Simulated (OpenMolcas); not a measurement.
# Ag³⁺ among point charges: CASSCF and CASPT2 levels and susceptibility, part 2 of 2

Aim: the splitting of the states of Ag³⁺ in the field of 5 point charges, its lowest levels with spin-orbit coupling and its magnetic susceptibility.

OpenMolcas 26.06; ANO-RCC-VTZP, DKH2, active space 8 electrons in 5 orbitals (4d), orbitals: per spin and parity. Surroundings: 5 point charges of -1.6 e arranged as a trigonal bipyramid (D3h), 2.23 Å from the ion, with the axial distance 2.408 Å. The steps go on from the part before.

### Step 6. CASPT2: IPEA 0.25, imaginary shift 0.1 (closed shells correlated: 4s 4p)

Contents of a.inp:

```
>>> COPY JOB001 $Project.JobIph
&CASPT2
Multistate=10 1 2 3 4 5 6 7 8 9 10
NoMult
Frozen=14
IPEA=0.25
Imaginary=0.1
MaxIter=60
WThr=0.0 0.3 0.05
PrWF=0.5
NoMix
>>> COPY JOB002 $Project.JobIph
&CASPT2
Multistate=15 1 2 3 4 5 6 7 8 9 10 11 12 13 14 15
NoMult
Frozen=14
IPEA=0.25
Imaginary=0.1
MaxIter=60
WThr=0.0 0.3 0.05
PrWF=0.5
NoMix
```

What it wrote:

```text
Orbital specifications:
      -----------------------

      Symmetry species                           1
                                                 a
      Frozen orbitals                           14
      Inactive orbitals                          4
      Active orbitals                            5
      Secondary orbitals                        45
      Deleted orbitals                           0
      Number of basis functions                 68
Type of calculation                        SS-CASPT2
      Fock operator                              state-specific
      IPEA shift                                 0.25
      Real shift                                 0.00
      Imaginary shift                            0.10
      The input orbitals will be transformed to quasi-canonical
Reference energy:       -5315.2394079480
      E2 (Non-variational):      -0.4388924694
      Shift correction:          -0.0000954362
      E2 (Variational):          -0.4389879056
      Total energy:           -5315.6783958536
      Residual norm:              0.0000003597
      Reference weight:           0.94551
      Contributions to the CASPT2 correlation energy
      Active & Virtual Only:         -0.1756447699
      One Inactive Excited:          -0.1904927055
      Two Inactive Excited:          -0.0727549939
Reference energy:       -5315.2394079453
      E2 (Non-variational):      -0.4392490282
      Shift correction:          -0.0000958220
      E2 (Variational):          -0.4393448502
      Total energy:           -5315.6787527955
      Residual norm:              0.0000003631
      Reference weight:           0.94540
      Contributions to the CASPT2 correlation energy
      Active & Virtual Only:         -0.1757045656
      One Inactive Excited:          -0.1907641660
      Two Inactive Excited:          -0.0727802966
::    CASPT2 Root  1     Total energy:  -5315.67839585
::    CASPT2 Root  2     Total energy:  -5315.67875280
::    CASPT2 Root  3     Total energy:  -5315.67395435
::    CASPT2 Root  4     Total energy:  -5315.67395446
::    CASPT2 Root  5     Total energy:  -5315.67096074
::    CASPT2 Root  6     Total energy:  -5315.67096246
::    CASPT2 Root  7     Total energy:  -5315.66807785
::    CASPT2 Root  8     Total energy:  -5315.61854819
::    CASPT2 Root  9     Total energy:  -5315.61854868
::    CASPT2 Root 10     Total energy:  -5315.61552166
Orbital specifications:
      -----------------------

      Symmetry species                           1
                                                 a
      Frozen orbitals                           14
      Inactive orbitals                          4
      Active orbitals                            5
      Secondary orbitals                        45
      Deleted orbitals                           0
      Number of basis functions                 68
Type of calculation                        SS-CASPT2
      Fock operator                              state-specific
      IPEA shift                                 0.25
      Real shift                                 0.00
      Imaginary shift                            0.10
      The input orbitals will be transformed to quasi-canonical
Reference energy:       -5315.1746302281
      E2 (Non-variational):      -0.4533797611
      Shift correction:          -0.0001079564
      E2 (Variational):          -0.4534877175
      Total energy:           -5315.6281179457
      Residual norm:              0.0000002494
      Reference weight:           0.94210
      Contributions to the CASPT2 correlation energy
      Active & Virtual Only:         -0.1842155412
      One Inactive Excited:          -0.1904448158
      Two Inactive Excited:          -0.0787194041
Reference energy:       -5315.1724214146
      E2 (Non-variational):      -0.4537406177
      Shift correction:          -0.0001091747
      E2 (Variational):          -0.4538497924
      Total energy:           -5315.6262712070
      Residual norm:              0.0000002553
      Reference weight:           0.94196
      Contributions to the CASPT2 correlation energy
      Active & Virtual Only:         -0.1844308440
      One Inactive Excited:          -0.1904690816
      Two Inactive Excited:          -0.0788406921
::    CASPT2 Root  1     Total energy:  -5315.62811795
::    CASPT2 Root  2     Total energy:  -5315.62627121
::    CASPT2 Root  3     Total energy:  -5315.62624861
::    CASPT2 Root  4     Total energy:  -5315.62261934
::    CASPT2 Root  5     Total energy:  -5315.62261941
::    CASPT2 Root  6     Total energy:  -5315.59580849
::    CASPT2 Root  7     Total energy:  -5315.59342635
::    CASPT2 Root  8     Total energy:  -5315.59342686
::    CASPT2 Root  9     Total energy:  -5315.58994368
::    CASPT2 Root 10     Total energy:  -5315.58986512
::    CASPT2 Root 11     Total energy:  -5315.59065987
::    CASPT2 Root 12     Total energy:  -5315.59085256
::    CASPT2 Root 13     Total energy:  -5315.58973177
::    CASPT2 Root 14     Total energy:  -5315.58970594
::    CASPT2 Root 15     Total energy:  -5315.47039759
```

Time for this run: 6.3 s (1 thread of Arm Neoverse V2, shared host).

SS-CASPT2: lowest energy less the reference's lowest, -0.4392 hartree; reference weights 0.938 to 0.946.

Spin-free states, with their symmetry labels:

```tsv
state	degeneracy	E (cm-1)	free-ion L (%)
3E	2	0	F (100)
3E	2	1014	F (100)
3A2	1	1671	F (100)
3A1	1	1671	F (100)
3A2	1	2304	F (100)
1A1	1	11074	D (96)
1E	2	11482	D (98)
1E	2	12281	D (99)
3E	2	13174	P (100)
3A2	1	13838	P (100)
1A1	1	18165	G (96)
1E	2	18688	G (99)
1E	2	19274	G (98)
1E	2	19461	G (100)
1A1	1	19499	G (100)
1A2	1	19504	G (100)
1A1	1	45690	S (100)
```

With spin-orbit coupling:

| E (cm-1) | Degeneracy | Label | 2S+1 | g |
| --- | --- | --- | --- | --- |
| 0 | 1 | A1 | 3 |  |
| 0 | 1 | A2 | 3 |  |
| 230 | 2 | E | 3 | 0.00 0.00 4.80 |
| 900 | 2 | E | 3 | 0.00 0.00 2.00 |
| 1350 | 1 | A1 | 3 |  |
| 1360 | 2 | E | 3 | 0.00 0.00 9.98 |
| 4390 | 2 | E | 3 | 0.00 0.00 4.96 |
| 4660 | 2 | E | 3 | 0.00 0.00 1.37 |
| 4680 | 1 | A2 | 3 |  |
| 5020 | 1 | A1 | 3 |  |
| 5020 | 1 | A2 | 3 |  |
| 6590 | 2 | E | 3 | 0.00 0.00 2.68 |
| 6620 | 2 | E | 3 | 0.00 0.00 2.51 |
| 6670 | 1 | A1 | 3 |  |
| 12710 | 2 | E | 3 | 0.00 0.00 4.84 |
| 12880 | 2 | E | 3 | 0.00 0.00 2.42 |
| 12990 | 1 | A1 | 3 |  |
| 16830 | 1 | A2 | 3 |  |
| 17150 | 2 | E | 3 | 0.00 0.00 2.86 |
| 17200 | 1 | A1 | 3 |  |
| 17670 | 2 | E | 3 | 0.00 0.00 4.87 |
| 17670 | 1 | A1 | 3 |  |
| 18400 | 2 | E | 1 | 0.00 0.00 2.65 |
| 21150 | 1 | A1 | 1 |  |

Powder χT (cm³ K/mol): 1.88 at 2 K, 1.91 at 5 K, 1.95 at 10 K, 2.04 at 20 K, 2.31 at 50 K, 2.68 at 100 K, 2.90 at 150 K, 3.05 at 200 K, 3.15 at 250 K, 3.24 at 300 K.

### Step 7. The methods side by side

A. CASSCF
B. SS-CASPT2, IPEA 0.25, imaginary shift 0.1 (closed shells correlated: 4s 4p)

```tsv
method	ground state	first state of that spin (cm-1)	first gap with spin-orbit (cm-1)	χT at 300 K
A	3E	3E 1457	0.1	3.08
B	3E	3E 1014	0.1	3.24
```

### Step 8. Results

This closing draws on all 2 parts.

| quantity | value |
| --- | --- |
| method | SS-CASPT2, IPEA 0.25, imaginary shift 0.1 (closed shells correlated: 4s 4p) |
| spin-free ground state | 3E, 2-fold in its orbital part |
| first state of the same spin within the active space | 3E at 1010 cm⁻¹ |
| lowest level | 1-fold A1 |
| next level | 0.1 cm⁻¹ |
| χT at 300 K | 3.24 cm³ K/mol |
| effective moment at 300 K | 5.09 μB |

Cost by method:

```tsv
method	time of its own steps	time with the reference
A. CASSCF	6.3 s	6.3 s
B. SS-CASPT2, IPEA 0.25, imaginary shift 0.1, +4s 4p	6.3 s	13 s
```

Times are of one thread on a shared host.

What this shows: The spin-free ground state (3E) comes to 100 % from free-ion F terms and keeps the highest spin of the shell. χT at 300 K is 3.24, against 1.00 cm³ K/mol for the spin alone, so orbital moment adds to it. CASPT2 does not keep the components of a term degenerate, and the means are used. The field of point charges can differ much from that of real complexes. This is an electrostatic model: the charges have no orbitals.
